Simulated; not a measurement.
# The series with 83 electrons, Bi to Md¹⁸⁺

What does a rising nuclear charge do to the levels of a fixed set of electrons? The series is run ion by ion, each ion in its NIST ground configuration.

The numbers are computed with a radial shooting solver on a logarithmic mesh, Libxc functionals (scalar-relativistic Kohn-Sham, PBEsol, spin-polarised, spherical densities, point nucleus; open shells are filled with parallel spins first), except any that are marked as measured or tabulated.

## 1. The system

| Quantity | Value |
| --- | --- |
| electrons | 83 |
| ions | Bi, Rn³⁺, Ac⁶⁺, U⁹⁺, Am¹²⁺, Cf¹⁵⁺, Md¹⁸⁺ |
| configuration | NIST ground configuration of each |

In the logs a row gives level, spin channel, occupation and eigenvalue; Etot, Ekin, Encl (electron-nucleus), Eh (Hartree) and Exc are energies, all in hartree; err is the last residual, it the number of iterations.

## 2. Bi, [Hg] 6p3

The run's settings:

```text
Z 83
configuration [Hg] 6p3
relativity scalar-relativistic
functional pbe_sol,pbe_sol
spin polarised
nucleus point
c 137.035999084
```

What it wrote:

```text
1s      1   1.0000       -3331.60761751
2s      1   1.0000        -598.59603440
2p      1   3.0000        -511.98695886
3s      1   1.0000        -144.47972485
3p      1   3.0000        -119.74455246
3d      1   5.0000         -94.92552931
4s      1   1.0000         -33.14130423
4p      1   3.0000         -25.03861044
4d      1   5.0000         -15.78824499
4f      1   7.0000          -5.60010779
5s      1   1.0000          -5.79132963
5p      1   3.0000          -3.51361491
5d      1   5.0000          -0.99053875
6s      1   1.0000          -0.55183638
6p      1   3.0000          -0.19103429
1s      2   1.0000       -3331.60627793
2s      2   1.0000        -598.59559551
2p      2   3.0000        -511.98608907
3s      2   1.0000        -144.47897838
3p      2   3.0000        -119.74370671
3d      2   5.0000         -94.92479248
4s      2   1.0000         -33.14008793
4p      2   3.0000         -25.03728790
4d      2   5.0000         -15.78675110
4f      2   7.0000          -5.59840487
5s      2   1.0000          -5.78795370
5p      2   3.0000          -3.51019842
5d      2   5.0000          -0.97928984
6s      2   1.0000          -0.49444876
6p      2   0.0000          -0.12190418
Etot -21525.12060699333
Ekin 24423.571519697936
Encl -53822.47605935467
Eh 8262.711749958004
Exc -388.9278172946046
err 1.2745289412134566e-08
it 14
```

6p up is the highest filled level (-5.198 eV).

From the orbitals of this run (lengths in bohr):

```
  level  occupation  energy (eV)     <r>  outermost maximum (interpolated)  90 % within  nodes
  5p up           3      -95.610  0.9483                             0.860         1.37      3
5p down           3      -95.517  0.9477                             0.860         1.36      3
  5d up           5      -26.954   1.241                              1.03         1.87      2
5d down           5      -26.648   1.229                              1.03         1.85      2
  6s up           1      -15.016   2.185                              1.88         3.20      5
6s down           1      -13.455   2.151                              1.85         3.15      5
  6p up           3       -5.198   3.005                              2.47         4.52      4
6p down           0       -3.317   3.069                              2.43         4.70      4
```

The radial density on a logarithmic grid:

```
r (bohr)  4πr²ρ (e/bohr)
0.000828           10.08
 0.00132           19.40
 0.00209           35.59
 0.00333           60.41
 0.00530           90.84
 0.00843           113.7
  0.0134           112.6
  0.0213           103.3
  0.0339           133.9
  0.0539           155.7
  0.0858           123.7
   0.136           148.5
   0.217           90.77
   0.345           100.4
   0.549           47.78
   0.873           25.60
    1.39           10.83
    2.21           3.410
    3.51           1.014
    5.58          0.1088
```

## 3. Rn³⁺, [Hg] 6p3

Input: that of step 2 with these lines changed.

```diff
@@ -1,2 +1,2 @@
-Z 83
+Z 86
 configuration [Hg] 6p3
```

What it wrote:

```text
1s      1   1.0000       -3625.38317532
2s      1   1.0000        -661.12242511
2p      1   3.0000        -560.59514681
3s      1   1.0000        -163.00781279
3p      1   3.0000        -134.59729249
3d      1   5.0000        -107.43174748
4s      1   1.0000         -39.72837881
4p      1   3.0000         -30.42998700
4d      1   5.0000         -20.23546342
4f      1   7.0000          -9.12145963
5s      1   1.0000          -8.56389100
5p      1   3.0000          -5.84569964
5d      1   5.0000          -2.84770071
6s      1   1.0000          -1.90971706
6p      1   3.0000          -1.31137206
1s      2   1.0000       -3625.38004655
2s      2   1.0000        -661.12103036
2p      2   3.0000        -560.59285063
3s      2   1.0000        -163.00591345
3p      2   3.0000        -134.59516812
3d      2   5.0000        -107.42978489
4s      2   1.0000         -39.72529994
4p      2   3.0000         -30.42668639
4d      2   5.0000         -20.23178726
4f      2   7.0000          -9.11743764
5s      2   1.0000          -8.55541723
5p      2   3.0000          -5.83688641
5d      2   5.0000          -2.82906631
6s      2   1.0000          -1.82545710
6p      2   0.0000          -1.21340978
Etot -23548.338119718548
Ekin 27024.750190458228
Encl -59015.14219034632
Eh 8854.645111504607
Exc -412.5912313350633
err 3.202399824832405e-09
it 15
```

The top filled level is 6p up, -35.684 eV.

## 4. Ac⁶⁺, [Hg] 6p3

Input: that of step 3 with these lines changed.

```diff
@@ -1,2 +1,2 @@
-Z 86
+Z 89
 configuration [Hg] 6p3
```

What it wrote:

```text
1s      1   1.0000       -3937.87037797
2s      1   1.0000        -728.90961109
2p      1   3.0000        -612.25599876
3s      1   1.0000        -183.54052911
3p      1   3.0000        -150.88976572
3d      1   5.0000        -121.17954927
4s      1   1.0000         -47.36734894
4p      1   3.0000         -36.69177529
4d      1   5.0000         -25.48164348
4f      1   7.0000         -13.41847310
5s      1   1.0000         -11.99986252
5p      1   3.0000          -8.76900320
5d      1   5.0000          -5.26429983
6s      1   1.0000          -3.71083447
6p      1   3.0000          -2.85529339
1s      2   1.0000       -3937.86538266
2s      2   1.0000        -728.90717479
2p      2   3.0000        -612.25219886
3s      2   1.0000        -183.53742095
3p      2   3.0000        -150.88631834
3d      2   5.0000        -121.17631237
4s      2   1.0000         -47.36240961
4p      2   3.0000         -36.68650949
4d      2   5.0000         -25.47584709
4f      2   7.0000         -13.41233447
5s      2   1.0000         -11.98688394
5p      2   3.0000          -8.75538016
5d      2   5.0000          -5.24026129
6s      2   1.0000          -3.60762416
6p      2   0.0000          -2.73685502
Etot -25689.812061678167
Ekin 29849.401276018463
Encl -64537.532151766085
Eh 9434.725614763895
Exc -436.40680069443863
err 1.42242987034617e-08
it 14
```

6p up is the highest filled level (-77.696 eV).

## 5. U⁹⁺, [Hg] 6p3

Input: that of step 4 with these lines changed.

```diff
@@ -1,2 +1,2 @@
-Z 89
+Z 92
 configuration [Hg] 6p3
```

What it wrote:

```text
1s      1   1.0000       -4270.31927004
2s      1   1.0000        -802.27800713
2p      1   3.0000        -666.92669325
3s      1   1.0000        -206.09393880
3p      1   3.0000        -168.54379396
3d      1   5.0000        -136.07392658
4s      1   1.0000         -55.99487766
4p      1   3.0000         -43.73023006
4d      1   5.0000         -31.42757508
4f      1   7.0000         -18.39067729
5s      1   1.0000         -16.01620153
5p      1   3.0000         -12.19100539
5d      1   5.0000          -8.14918490
6s      1   1.0000          -5.89196195
6p      1   3.0000          -4.75042241
1s      2   1.0000       -4270.31233766
2s      2   1.0000        -802.27447461
2p      2   3.0000        -666.92134239
3s      2   1.0000        -206.08958433
3p      2   3.0000        -168.53900263
3d      2   5.0000        -136.06939750
4s      2   1.0000         -55.98810683
4p      2   3.0000         -43.72303763
4d      2   5.0000         -31.41973260
4f      2   7.0000         -18.38257441
5s      2   1.0000         -15.99917138
5p      2   3.0000         -12.17304285
5d      2   5.0000          -8.12051228
6s      2   1.0000          -5.77275272
6p      2   0.0000          -4.61437352
Etot -27953.94023091271
Ekin 32922.22519988121
Encl -70426.61193810232
Eh 10010.976214702461
Exc -460.5297073940682
err 9.618518825024012e-09
it 14
```

Highest occupied level: 6p up at -129.27 eV.

## 6. Am¹²⁺, [Hg] 5f1 6p2

The run's settings:

```text
Z 95
configuration [Hg] 5f1 6p2
relativity scalar-relativistic
functional pbe_sol,pbe_sol
spin polarised
nucleus point
c 137.035999084
```

What it wrote:

```text
1s      1   1.0000       -4624.08424696
2s      1   1.0000        -881.46849121
2p      1   3.0000        -724.41513633
3s      1   1.0000        -230.52687947
3p      1   3.0000        -187.30592669
3d      1   5.0000        -151.84307039
4s      1   1.0000         -65.38893439
4p      1   3.0000         -51.28877318
4d      1   5.0000         -37.81117778
4f      1   7.0000         -23.77193981
5s      1   1.0000         -20.39740245
5p      1   3.0000         -15.89878682
5d      1   5.0000         -11.30672797
5f      1   1.0000          -6.89355764
6s      1   1.0000          -8.33369448
6p      1   2.0000          -6.88242161
1s      2   1.0000       -4624.07848138
2s      2   1.0000        -881.46523595
2p      2   3.0000        -724.41042225
3s      2   1.0000        -230.51686294
3p      2   3.0000        -187.29528340
3d      2   5.0000        -151.83402751
4s      2   1.0000         -65.37913815
4p      2   3.0000         -51.27917599
4d      2   5.0000         -37.80066075
4f      2   7.0000         -23.75914400
5s      2   1.0000         -20.36296574
5p      2   3.0000         -15.85777768
5d      2   5.0000         -11.25314243
5f      2   0.0000          -6.81094105
6s      2   1.0000          -8.20962318
6p      2   0.0000          -6.75011997
Etot -30346.059054291352
Ekin 36273.3040401008
Encl -76738.09233600029
Eh 10604.138602226467
Exc -485.40936061832195
err 5.7253025076934775e-09
it 14
```

6p up is the highest filled level (-187.28 eV).

## 7. Cf¹⁵⁺, [Hg] 5f3

The run's settings:

```text
Z 98
configuration [Hg] 5f3
relativity scalar-relativistic
functional pbe_sol,pbe_sol
spin polarised
nucleus point
c 137.035999084
```

What it wrote:

```text
1s      1   1.0000       -5000.88979945
2s      1   1.0000        -966.91140127
2p      1   3.0000        -784.62696629
3s      1   1.0000        -256.83387098
3p      1   3.0000        -207.03531280
3d      1   5.0000        -168.32545451
4s      1   1.0000         -75.44973349
4p      1   3.0000         -59.22653279
4d      1   5.0000         -44.48574248
4f      1   7.0000         -29.41106858
5s      1   1.0000         -25.04561879
5p      1   3.0000         -19.78853297
5d      1   5.0000         -14.63464069
5f      1   3.0000          -9.63290491
6s      1   1.0000         -10.96573803
1s      2   1.0000       -5000.89009125
2s      2   1.0000        -966.91052914
2p      2   3.0000        -784.62614993
3s      2   1.0000        -256.81096877
3p      2   3.0000        -207.01111515
3d      2   5.0000        -168.30616254
4s      2   1.0000         -75.43478250
4p      2   3.0000         -59.21343909
4d      2   5.0000         -44.47096510
4f      2   7.0000         -29.38850989
5s      2   1.0000         -24.97451434
5p      2   3.0000         -19.70006142
5d      2   5.0000         -14.53333566
5f      2   0.0000          -9.52462933
6s      2   1.0000         -10.86606380
Etot -32873.95996292983
Ekin 39942.054152827455
Encl -83530.9465625402
Eh 11226.426672701318
Exc -511.4942259184092
err 3.585528039491933e-09
it 15
```

The top filled level is 5f up, -262.12 eV.

## 8. Md¹⁸⁺, [Hg] 5f3

Input: that of step 7 with these lines changed.

```diff
@@ -1,2 +1,2 @@
-Z 98
+Z 101
 configuration [Hg] 5f3
```

What it wrote:

```text
1s      1   1.0000       -5403.59628938
2s      1   1.0000       -1060.04465254
2p      1   3.0000        -848.35631001
3s      1   1.0000        -286.02783790
3p      1   3.0000        -228.57810693
3d      1   5.0000        -186.34765665
4s      1   1.0000         -87.02343981
4p      1   3.0000         -68.32955844
4d      1   5.0000         -52.22753045
4f      1   7.0000         -36.09115868
5s      1   1.0000         -30.65968026
5p      1   3.0000         -24.48775684
5d      1   5.0000         -18.69685347
5f      1   3.0000         -13.05683115
6s      1   1.0000         -14.17100823
1s      2   1.0000       -5403.59658056
2s      2   1.0000       -1060.04347143
2p      2   3.0000        -848.35512603
3s      2   1.0000        -286.00034573
3p      2   3.0000        -228.54873436
3d      2   5.0000        -186.32404459
4s      2   1.0000         -87.00560650
4p      2   3.0000         -68.31386452
4d      2   5.0000         -52.20967003
4f      2   7.0000         -36.06407973
5s      2   1.0000         -30.57700904
5p      2   3.0000         -24.38676699
5d      2   5.0000         -18.58481823
5f      2   0.0000         -12.94037576
6s      2   1.0000         -14.06914134
Etot -35543.93393946742
Ekin 43978.72807272329
Encl -90802.69157524574
Eh 11817.419559141017
Exc -537.3899960859753
err 2.5528187065834824e-09
it 15
```

5f up is the highest filled level (-355.29 eV).

## 9. All runs together

```
  ion  E (hartree)  ε(5p down) (eV)  ε(5d up) (eV)  ε(5d down) (eV)  ε(6s up) (eV)  ε(6s down) (eV)  <r>(6s down) (bohr)
   Bi  -21525.1206          -95.517        -26.954          -26.648        -15.016          -13.455                2.151
 Rn³⁺  -23548.3381          -158.83        -77.490          -76.983        -51.966          -49.673                1.762
 Ac⁶⁺  -25689.8121          -238.25        -143.25          -142.59        -100.98          -98.168                1.516
  U⁹⁺  -27953.9402          -331.25        -221.75          -220.97        -160.33          -157.08                1.341
Am¹²⁺  -30346.0591          -431.51        -307.67          -306.21        -226.77          -223.40                1.216
Cf¹⁵⁺  -32873.9600          -536.07        -398.23          -395.47        -298.39          -295.68                1.120
Md¹⁸⁺  -35543.9339          -663.60        -508.77          -505.72        -385.61          -382.84                1.027
```

From Bi to Md¹⁸⁺ the 6s down level deepens by a factor 28.5 and shrinks by a factor 2.09. The order of these tabulated levels, which need not hold every outer shell, does not change along the series.

Run times: 7 timed runs behind this took 0.34 to 0.43 s of wall time each (median 0.37 s), on one thread (processor not recorded).
